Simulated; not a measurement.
# SrAuSi3 (SrSi3Au-type): from the first guess to the electronic structure

Task: find the zero-pressure cell of SrAuSi3 (SrSi3Au-type) and describe its electrons.

Computed with an electronic-structure code (DFT r²SCAN, scalar-relativistic, plane waves, PAW (the target; the first runs use scalar-relativistic PBE), unless a step's input says otherwise).

1 further run of the same task is left out (set aside as unsound or not needed). Runs told in other sessions of the task aren't counted.

### 1 The structure to begin with

The structure is tetragonal, space group I4mm (No. 107). The conventional cell has a = 4.428 Å, b = 4.428 Å, c = 9.910 Å, α = 90.00°, β = 90.00°, γ = 90.00°. Au (site symmetry 4mm) is surrounded by 5 Si at 2.52 to 2.53 Å. Around Si (site symmetry 4mm) lie 1 Au at 2.52 Å and 4 Si at 2.53 Å and 5 Sr at 3.35 to 3.76 Å. Around Si (site symmetry 2mm) lie 2 Au at 2.53 Å and 2 Si at 2.53 Å and 4 Sr at 3.27 to 3.37 Å. Around Sr (site symmetry 4mm) lie 13 Si at 3.27 to 3.76 Å and 5 Au at 3.40 to 3.63 Å.

Structure file:

```
Au Si Sr
1.0
    -2.21381    2.21381    4.95485
     2.21381   -2.21381    4.95485
     2.21381    2.21381   -4.95485
Au Si Sr
1 3 1
Cartesian
  0.0000 0.0000 6.2752
  0.0000 0.0000 3.7512
  2.2138 0.0000 2.5352
  0.0000 2.2138 2.5352
  0.0000 0.0000 9.9005
```

### 2 Full relaxation (PBE, 6×6×6 mesh)

input.yaml

```yaml
crystal:
  lattice:
    - [-2.2138102, 2.2138102, 4.95485049]
    - [2.2138102, -2.2138102, 4.95485049]
    - [2.2138102, 2.2138102, -4.95485049]
  atoms:
    - { symbol: Au, position: [0.63323584, 0.63323584, 0.0] }
    - { symbol: Si, position: [0.3785386, 0.3785386, 0.0] }
    - { symbol: Si, position: [0.25582734, 0.75582734, 0.5] }
    - { symbol: Si, position: [0.75582734, 0.25582734, 0.5] }
    - { symbol: Sr, position: [0.99907189, 0.99907189, 0.0] }
basis:
  ecutwfc: 420
  ecutrho_ratio: 4
kpoints:
  mp_grid: { grid: [6, 6, 6] }
hamiltonian:
  xc: pbe
scf:
  occupations: { method: gaussian, width: 0.05 }
output:
  forces: true
  stress: true
  eigenvalues: true
relax:
  f_tol: 0.03
  max_steps: 60
  cell: { stress_tol: 0.3 }
```

The run is started by

```sh
dft run input.yaml --threads 4 --pin off --max-ram 7168MiB --backend cpu --events-out ev --progress --plain --runs-dir out
```

Standard output:

```text
Warning: RAYON_NUM_THREADS=4 ignored (pool sized by the plan → 4); use --threads N
Engine: dft, x86_64-unknown-linux-gnu
Pseudopotentials: kind: paw
Pseudopotential: Au, paw, valence charge 19, recommended cutoff 420 eV (normal), Au.paw
Pseudopotential: Si, paw, valence charge 4, recommended cutoff 420 eV (normal), Si.paw
Pseudopotential: Sr, paw, valence charge 10, recommended cutoff 420 eV (normal), Sr.paw
Functional definition: PBE
  parameter kappa = 0.804
  parameter beta = 0.06672455060314922
  exchange = pbe_x(kappa = kappa, mu = beta*pi^2/3)
  correlation = pbe_c(beta = beta)
Crystal: 5 atoms, lattice volume = 97.134 Å³
Basis set: ecut = 420 eV, 1897 PW (Γ), exchange–correlation on 80×80×80 points (8 copies of the dense FFT grid, shifted against one another)
Bands: 26, of which v1, the nominal top of the filled ones, is band 21 counted from 1 (20 counted from 0)
Symmetry: 8 space group operations
Space group: I4mm (ITA 107), of the structure as read, at distance tolerance 4.6e-5 Å
k-points: 30 of 216 (time reversal used)
Non-local potential: Au, projectors of the file, l = 0: 3, l = 1: 2, l = 2: 2, l = 3: 1
Non-local potential: Si, projectors of the file, l = 0: 2, l = 1: 2, l = 2: 2
Non-local potential: Sr, projectors of the file, l = 0: 3, l = 1: 2, l = 2: 2
PAW form: soft (Blöchl's): semilocal exchange-correlation on the pseudo side does not see the compensation charge
PAW one-centre angular grid: Au, 590 points (default); XC on 64 Gauss nodes
PAW one-centre angular grid: Si, 110 points (default); XC on 64 Gauss nodes
PAW one-centre angular grid: Sr, 110 points (default); XC on 64 Gauss nodes
Initial density: superposition of atomic densities (neutral atoms: chi_scale 0, normalization atom), corrected by the library's trained network
Initial wavefunctions: pseudopotential atomic-orbital guess
Functional: x = pbe(κ = 0.804, μ = 0.2195149727645171), c = pbe(β = 0.06672455060314922)
SCF iter   1: F=—  HF=-18602.788446 eV  |F-HF|=—  |Δ(HF+E_count)|=         —  Δρ=3.14e-3  dr2=1.12e-2  ethr=1.77e-3  ⟨swp⟩=7.9  Hψ=4356  notcnv=0
preconditioner: auto → Kerker (q_TF=auto, 2.363 Å⁻¹)  [metal: Δε(μ)=0.016 eV  Ē_g=10.113 eV  σ=0.050 eV  W_gap=0.18  n_scr=14 (ndim 8)  ℏωp=21.0 eV  f_vac=0.000  D(μ)=4.77/eV (n_scr^D=36)]
SCF iter   2: F=—  HF=-18602.789130 eV  |F-HF|=—  |Δ(HF+E_count)|=   6.84e-4  Δρ=1.85e-3  dr2=4.02e-3  ethr=2.74e-5  ⟨swp⟩=2.2  Hψ=1289  notcnv=0  defer=5
SCF iter   3: F=—  HF=-18602.788669 eV  |F-HF|=—  |Δ(HF+E_count)|=   4.61e-4  Δρ=4.72e-4  dr2=3.00e-4  ethr=9.80e-6  ⟨swp⟩=2.1  Hψ=1037  notcnv=0  defer=6
SCF iter   4: F=—  HF=-18602.788630 eV  |F-HF|=—  |Δ(HF+E_count)|=   3.92e-5  Δρ=1.79e-4  dr2=3.56e-5  ethr=7.33e-7  ⟨swp⟩=2.6  Hψ=1343  notcnv=0  defer=6
SCF iter   5: F=—  HF=-18602.788621 eV  |F-HF|=—  |Δ(HF+E_count)|=   8.26e-6  Δρ=7.06e-5  dr2=7.68e-6  ethr=8.68e-8  ⟨swp⟩=2.6  Hψ=1409  notcnv=0  defer=6
SCF iter   6: F=—  HF=-18602.788622 eV  |F-HF|=—  |Δ(HF+E_count)|=   3.45e-7  Δρ=1.55e-5  dr2=3.77e-7  ethr=1.87e-8  ⟨swp⟩=2.2  Hψ=997  notcnv=0  defer=6
SCF iter   7: F=-18602.788622 eV  HF=-18602.788622 eV  |F-HF|=6.74e-9  |Δ(HF+E_count)|=   1.11e-9  Δρ=3.67e-6  dr2=1.91e-8  ethr=2.44e-10  ⟨swp⟩=10.0  Hψ=3982  notcnv=0
SCF 1 converged in 7 iterations: F = -18602.788622 eV  dr2 = 1.91e-8
relax step   1: F+E_penalty+E_count = -18602.78862159 eV  Δ(F+E_penalty+E_count) = +0.000e0 eV  max|allowed force component| = 1.247e-1 eV/Å  Δτ_max = 0.0000 Å  P = +1.535 GPa  Ω = 97.134 Å³  (7 SCF iters, dr2 threshold 1.00e-7 eV, accepted)
Crystal: 5 atoms, lattice volume = 99.059 Å³
Basis set: ecut = 420 eV, 1961 PW (Γ), exchange–correlation on 80×80×80 points (8 copies of the dense FFT grid, shifted against one another)
Initial density: handed on by an earlier stage of this run
Initial wavefunctions: those handed on with the density
iter 1 solved again at ethr=4.70e-5 eV; its pass at ethr=3.10e-3 eV (dr2=1.93e-2 eV) is discarded
SCF iter   1: F=—  HF=-18602.806724 eV  |F-HF|=—  |Δ(HF+E_count)|=         —  Δρ=3.29e-3  dr2=2.00e-2  ethr=4.70e-5  ⟨swp⟩=1.7  Hψ=4453  notcnv=0
preconditioner: auto → Kerker (q_TF=auto, 2.355 Å⁻¹)  [metal: Δε(μ)=0.025 eV  Ē_g=10.055 eV  σ=0.050 eV  W_gap=0.28  n_scr=14 (ndim 8)  ℏωp=20.8 eV  f_vac=0.000  D(μ)=4.40/eV (n_scr^D=36)]
SCF iter   2: F=—  HF=-18602.802587 eV  |F-HF|=—  |Δ(HF+E_count)|=   4.14e-3  Δρ=1.20e-3  dr2=2.34e-3  ethr=4.70e-5  ⟨swp⟩=2.0  Hψ=958  notcnv=0
SCF iter   3: F=—  HF=-18602.802097 eV  |F-HF|=—  |Δ(HF+E_count)|=   4.90e-4  Δρ=5.61e-4  dr2=5.95e-4  ethr=5.71e-6  ⟨swp⟩=1.7  Hψ=963  notcnv=0
SCF iter   4: F=—  HF=-18602.801948 eV  |F-HF|=—  |Δ(HF+E_count)|=   1.49e-4  Δρ=1.24e-4  dr2=3.64e-5  ethr=1.45e-6  ⟨swp⟩=2.8  Hψ=1343  notcnv=0
SCF iter   5: F=—  HF=-18602.801943 eV  |F-HF|=—  |Δ(HF+E_count)|=   4.59e-6  Δρ=5.32e-5  dr2=3.44e-6  ethr=8.87e-8  ⟨swp⟩=2.0  Hψ=1101  notcnv=0
SCF iter   6: F=-18602.801943 eV  HF=-18602.801943 eV  |F-HF|=9.13e-8  |Δ(HF+E_count)|=   4.73e-7  Δρ=1.12e-5  dr2=1.64e-7  ethr=1.22e-9  ⟨swp⟩=7.6  Hψ=3967  notcnv=0
SCF 2 converged in 6 iterations: F = -18602.801943 eV  dr2 = 1.64e-7
relax step   2: F+E_penalty+E_count = -18602.80194267 eV  Δ(F+E_penalty+E_count) = -1.332e-2 eV  max|allowed force component| = 1.144e-1 eV/Å  Δτ_max = 0.0155 Å  P = -0.147 GPa  Ω = 99.059 Å³  energy of the carried Pulay correction = -3.120e-4 eV  (6 SCF iters, dr2 threshold 5.00e-7 eV, accepted)
Crystal: 5 atoms, lattice volume = 99.446 Å³
iter 1 solved again at ethr=1.19e-5 eV; its pass at ethr=3.10e-3 eV (dr2=4.90e-3 eV) is discarded
SCF iter   1: F=—  HF=-18602.807525 eV  |F-HF|=—  |Δ(HF+E_count)|=         —  Δρ=1.46e-3  dr2=5.06e-3  ethr=1.19e-5  ⟨swp⟩=2.0  Hψ=4722  notcnv=0
preconditioner: auto → Kerker (q_TF=auto, 2.354 Å⁻¹)  [metal: Δε(μ)=0.039 eV  Ē_g=10.012 eV  σ=0.050 eV  W_gap=0.38  n_scr=22 (ndim 8)  ℏωp=20.7 eV  f_vac=0.000  D(μ)=2.64/eV (n_scr^D=14)]
SCF iter   2: F=—  HF=-18602.806698 eV  |F-HF|=—  |Δ(HF+E_count)|=   8.27e-4  Δρ=8.51e-4  dr2=1.91e-3  ethr=1.19e-5  ⟨swp⟩=1.1  Hψ=783  notcnv=0
SCF iter   3: F=—  HF=-18602.806180 eV  |F-HF|=—  |Δ(HF+E_count)|=   5.17e-4  Δρ=2.85e-4  dr2=1.70e-4  ethr=4.66e-6  ⟨swp⟩=2.7  Hψ=1230  notcnv=0
SCF iter   4: F=—  HF=-18602.806152 eV  |F-HF|=—  |Δ(HF+E_count)|=   2.82e-5  Δρ=1.09e-4  dr2=1.61e-5  ethr=4.15e-7  ⟨swp⟩=2.3  Hψ=1194  notcnv=0
SCF iter   5: F=—  HF=-18602.806152 eV  |F-HF|=—  |Δ(HF+E_count)|=   2.17e-7  Δρ=2.38e-5  dr2=5.77e-7  ethr=3.94e-8  ⟨swp⟩=2.2  Hψ=1244  notcnv=0
SCF iter   6: F=-18602.806152 eV  HF=-18602.806152 eV  |F-HF|=9.71e-9  |Δ(HF+E_count)|=   1.82e-7  Δρ=4.96e-6  dr2=2.76e-8  ethr=1.22e-9  ⟨swp⟩=6.8  Hψ=3507  notcnv=0
SCF 3 converged in 6 iterations: F = -18602.806152 eV  dr2 = 2.76e-8
relax step   3: F+E_penalty+E_count = -18602.80615230 eV  Δ(F+E_penalty+E_count) = -4.210e-3 eV  max|allowed force component| = 4.114e-2 eV/Å  Δτ_max = 0.0212 Å  P = -0.476 GPa  Ω = 99.446 Å³  energy of the carried Pulay correction = -3.741e-4 eV  (6 SCF iters, dr2 threshold 5.00e-7 eV, accepted)
Crystal: 5 atoms, lattice volume = 99.042 Å³
iter 1 solved again at ethr=3.07e-6 eV; its pass at ethr=3.10e-3 eV (dr2=1.26e-3 eV) is discarded
SCF iter   1: F=—  HF=-18602.807753 eV  |F-HF|=—  |Δ(HF+E_count)|=         —  Δρ=8.16e-4  dr2=1.57e-3  ethr=3.07e-6  ⟨swp⟩=2.8  Hψ=4492  notcnv=0
preconditioner: auto → Kerker (q_TF=auto, 2.355 Å⁻¹)  [metal: Δε(μ)=0.047 eV  Ē_g=10.018 eV  σ=0.050 eV  W_gap=0.45  n_scr=14 (ndim 8)  ℏωp=20.8 eV  f_vac=0.000  D(μ)=2.39/eV (n_scr^D=14)]
SCF iter   2: F=—  HF=-18602.807438 eV  |F-HF|=—  |Δ(HF+E_count)|=   3.15e-4  Δρ=3.73e-4  dr2=3.40e-4  ethr=3.07e-6  ⟨swp⟩=2.2  Hψ=1051  notcnv=0
SCF iter   3: F=—  HF=-18602.807343 eV  |F-HF|=—  |Δ(HF+E_count)|=   9.54e-5  Δρ=1.58e-4  dr2=7.92e-5  ethr=8.30e-7  ⟨swp⟩=2.2  Hψ=1309  notcnv=0
SCF iter   4: F=—  HF=-18602.807318 eV  |F-HF|=—  |Δ(HF+E_count)|=   2.44e-5  Δρ=4.72e-5  dr2=3.59e-6  ethr=1.93e-7  ⟨swp⟩=2.0  Hψ=1241  notcnv=0
SCF iter   5: F=-18602.807318 eV  HF=-18602.807318 eV  |F-HF|=1.10e-7  |Δ(HF+E_count)|=   1.43e-7  Δρ=1.53e-5  dr2=2.57e-7  ethr=1.22e-9  ⟨swp⟩=7.1  Hψ=3922  notcnv=0
SCF 4 converged in 5 iterations: F = -18602.807318 eV  dr2 = 2.57e-7
relax step   4: F+E_penalty+E_count = -18602.80731793 eV  Δ(F+E_penalty+E_count) = -1.166e-3 eV  max|allowed force component| = 1.625e-2 eV/Å  Δτ_max = 0.0089 Å  P = -0.138 GPa  Ω = 99.042 Å³  energy of the carried Pulay correction = -3.094e-4 eV  (5 SCF iters, dr2 threshold 5.00e-7 eV, accepted)
Initial wavefunctions: pseudopotential atomic-orbital guess (no wavefunctions were taken with the density)
iter 1 solved again at ethr=1.22e-6 eV; its pass at ethr=3.10e-3 eV (dr2=5.00e-4 eV) is discarded
SCF iter   1: F=—  HF=-18602.807590 eV  |F-HF|=—  |Δ(HF+E_count)|=         —  Δρ=1.04e-4  dr2=6.54e-7  ethr=1.22e-6  ⟨swp⟩=3.1  Hψ=6376  notcnv=0
eigensolver tolerance schedule: the retry pair's looser diagonalisation over-reported the residual by 763.36 of it (diagonalisation noise at 0.43 of the residual, at the tolerance the schedule requests for it); recorded, not acted on — ethr = c·dr2/N_el stays at c = 1.0e-1
preconditioner: auto → Kerker (q_TF=auto, 2.355 Å⁻¹)  [metal: Δε(μ)=0.050 eV  Ē_g=10.024 eV  σ=0.050 eV  W_gap=0.47  n_scr=14 (ndim 8)  ℏωp=20.8 eV  f_vac=0.000  D(μ)=2.41/eV (n_scr^D=14)]
SCF iter   2: F=—  HF=-18602.807639 eV  |F-HF|=—  |Δ(HF+E_count)|=   4.91e-5  Δρ=5.23e-5  dr2=1.53e-7  ethr=1.59e-9  ⟨swp⟩=2.8  Hψ=1580  notcnv=0
SCF iter   3: F=—  HF=-18602.807655 eV  |F-HF|=—  |Δ(HF+E_count)|=   1.64e-5  Δρ=1.16e-5  dr2=2.83e-8  ethr=3.72e-10  ⟨swp⟩=2.0  Hψ=1390  notcnv=0
SCF iter   4: F=—  HF=-18602.807656 eV  |F-HF|=—  |Δ(HF+E_count)|=   7.47e-7  Δρ=2.24e-6  dr2=5.16e-9  ethr=6.89e-11  ⟨swp⟩=2.9  Hψ=1412  notcnv=0
SCF iter   5: F=-18602.807656 eV  HF=-18602.807656 eV  |F-HF|=3.64e-12  |Δ(HF+E_count)|=   1.95e-8  Δρ=2.04e-7  dr2=3.37e-11  ethr=4.39e-12  ⟨swp⟩=6.1  Hψ=3265  notcnv=0
SCF 5 converged in 5 iterations: F = -18602.807656 eV  dr2 = 3.37e-11
relax step   5: F+E_penalty+E_count = -18602.80765624 eV  Δ(F+E_penalty+E_count) = -3.383e-4 eV  max|allowed force component| = 1.637e-2 eV/Å  Δτ_max = 0.0000 Å  P = -0.136 GPa  Ω = 99.042 Å³  stress off target by 1.61e-1 GPa  SCF on the basis re-selected at this cell (its energy is not comparable with the rows above)  (5 SCF iters)
basis re-selected at this cell: Δ(F+E_penalty+E_count) = -3.383e-4 eV, ΔP = +0.002 GPa vs the last step (what re-selecting the basis moved, of the pressure what is left beyond the Pulay correction that the steps carried, after the strain that the cell walked since its last selection, with what the two solves' SCF thresholds leave and, on support functions, any second-order correction that the steps lacked; it is no measure of the basis error at this ecutwfc). This SCF's stress stands 1.61e-1 GPa from its target on what of the cell is left free (relax.cell.stress_tol is 3.00e-1 GPa) and its largest allowed force component is 1.64e-2 eV/Å (relax.f_tol is 3.00e-2 eV/Å): within both
SCF converged after 5 iterations
Free energy (F): -18602.807656 eV
Harris-Foulkes:  -18602.807656 eV  (|F-HF|=3.64e-12)
Internal energy: -18602.804642 eV  (E = F + TS)
E sigma→0 (E₀):  -18602.806149 eV
Entropy (-TS):   -0.003015 eV (-0.603 meV/atom)
Fermi energy:    10.929720 eV
--- Per-component energies (eV) ---
  E_band       = -413.278948
  E_kinetic    = 969.979306
  E_local      = -3688.432500  (includes V_loc(G=0)·N_el)
  E_nonlocal   = 347.848880
  E_hartree    = 1471.821876
  E_xc         = -569.579574
  E_vxc        = -581.221705  (∫ρ·V_xc dr)
  E_paw        = -13936.116795  (= ΣΔE_a)
  E_vpaw       = -405.097926  (= ΣTr[D̂ρ^β])
  E_aug_tail   = 0.001366  (compensation charges beyond the density's cutoff)
  E_ewald      = -3198.327202
  E_smearing   = -0.003015  (= −TS)
  E_closure    = -0.000000  (closes the sum)
  Σ components = -18602.807656   (vs F -18602.807656, Δ=0.00e0)
--- Forces (eV/Å), atoms counted from 1 ---
  atom   1  Au     0.00000000     0.00000000     0.01636866
  atom   2  Si    -0.00000000    -0.00000000    -0.00613731
  atom   3  Si    -0.00000000    -0.00000000    -0.00426317
  atom   4  Si     0.00000000     0.00000000    -0.00426317
  atom   5  Sr     0.00000000    -0.00000000    -0.00170490
  max |Σ_I F_I| component: 1.19e-7 eV/Å
--- Stress (GPa, compression-positive) ---
       -0.161073       0.000000      -0.000000
        0.000000      -0.161073       0.000000
       -0.000000       0.000000      -0.087214
  P = ⅓ Tr σ = -0.1365 GPa (-1.365 kbar)
--- Band table (eV; the first three rows and the last of 30) ---
  k-point 0: bands = ["-95.8170", "-47.2229", "-47.2077", "-47.2077", "-24.2600", "-6.4062", "-6.2907", "-6.2907", "-0.6519", "3.7812", "4.2046", "4.8133", "4.8133", "5.7218", "6.5967", "7.2056", "7.2691", "7.9156", "7.9156", "10.8716", "11.1684", "11.1684", "11.5063", "14.6555", "14.6555", "14.6674"]
  k-point 1: bands = ["-95.8170", "-47.2229", "-47.2077", "-47.2077", "-24.2584", "-6.4010", "-6.3226", "-6.3109", "-0.2456", "3.3296", "4.1156", "4.7226", "4.9129", "5.5904", "6.1959", "6.8069", "7.1957", "8.4005", "9.4398", "9.5829", "9.7530", "11.7276", "13.0694", "13.3113", "14.7175", "14.7903"]
  k-point 2: bands = ["-95.8170", "-47.2228", "-47.2078", "-47.2078", "-24.2554", "-6.3942", "-6.3678", "-6.3510", "0.8315", "2.6515", "3.6340", "4.6913", "5.2215", "5.2896", "5.9396", "6.2944", "6.5323", "8.2782", "8.5747", "8.9909", "12.2780", "12.7796", "13.4130", "14.3910", "14.8147", "15.4881"]
  k-point 29: bands = ["-95.8170", "-47.2229", "-47.2077", "-47.2077", "-24.2595", "-6.4673", "-6.2941", "-6.2941", "0.0151", "3.0518", "3.6102", "5.0563", "5.0563", "5.0920", "5.7425", "7.3440", "7.3440", "7.6153", "9.6316", "12.6113", "12.6113", "12.7473", "12.9369", "13.1554", "13.1554", "13.7361"]
--- Relaxed structure (4 steps of the walk, 4 accepted, 1 SCFs on fresh bases) ---
  F+E_penalty+E_count = -18602.80765624 eV   max|allowed force component| = 1.637e-2 eV/Å   (the final SCF, on the basis selected at the relaxed cell)
  cell:  # Å, volume = 99.0423 Å³
    - [-2.2460279852286926, 2.2460279852286926, 4.908292197621078]
    - [2.2460279852286926, -2.2460279852286926, 4.908292197621078]
    - [2.2460279852286926, 2.2460279852286926, -4.908292197621078]
  atoms:
    - { symbol: Au, position: [0.6336299429462466, 0.6336299429462466, 1.2898634034056918e-33] }
    - { symbol: Si, position: [0.3742068791065415, 0.3742068791065415, -3.225176575093307e-33] }
    - { symbol: Si, position: [0.25689919558963437, 0.7568991955896343, 0.5] }
    - { symbol: Si, position: [0.7568991955896343, 0.25689919558963437, 0.5] }
    - { symbol: Sr, position: [1.0008657967679426, 1.0008657967679426, -2.664379492449747e-34] }
```

Wall time 3.8 s (4 threads of AMD EPYC 9R45 (Zen 5), shared host); peak memory 0.52 GiB.

The steps of the relaxation:

```csv
step,energy from step 1 (meV/atom),largest force component (eV/Å),pressure (GPa),volume (Å³/atom)
1,0.0,0.125,1.53,19.427
2,-2.7,0.114,-0.15,19.812
3,-3.5,0.041,-0.48,19.889
4,-3.7,0.016,-0.14,19.808
5,-3.8,0.016,-0.14,19.808
```

Step 1 is the start. Step 5 repeats the geometry before it on a plane-wave basis chosen anew for the final cell, which shifts the energy by -0.1 meV/atom. The run keeps the 8 symmetry operations that it found, so it can't reach a distortion that breaks them.

Result: volume 19.808 Å³/atom, pressure -0.14 GPa, metallic.

[end of part 1 of 3]
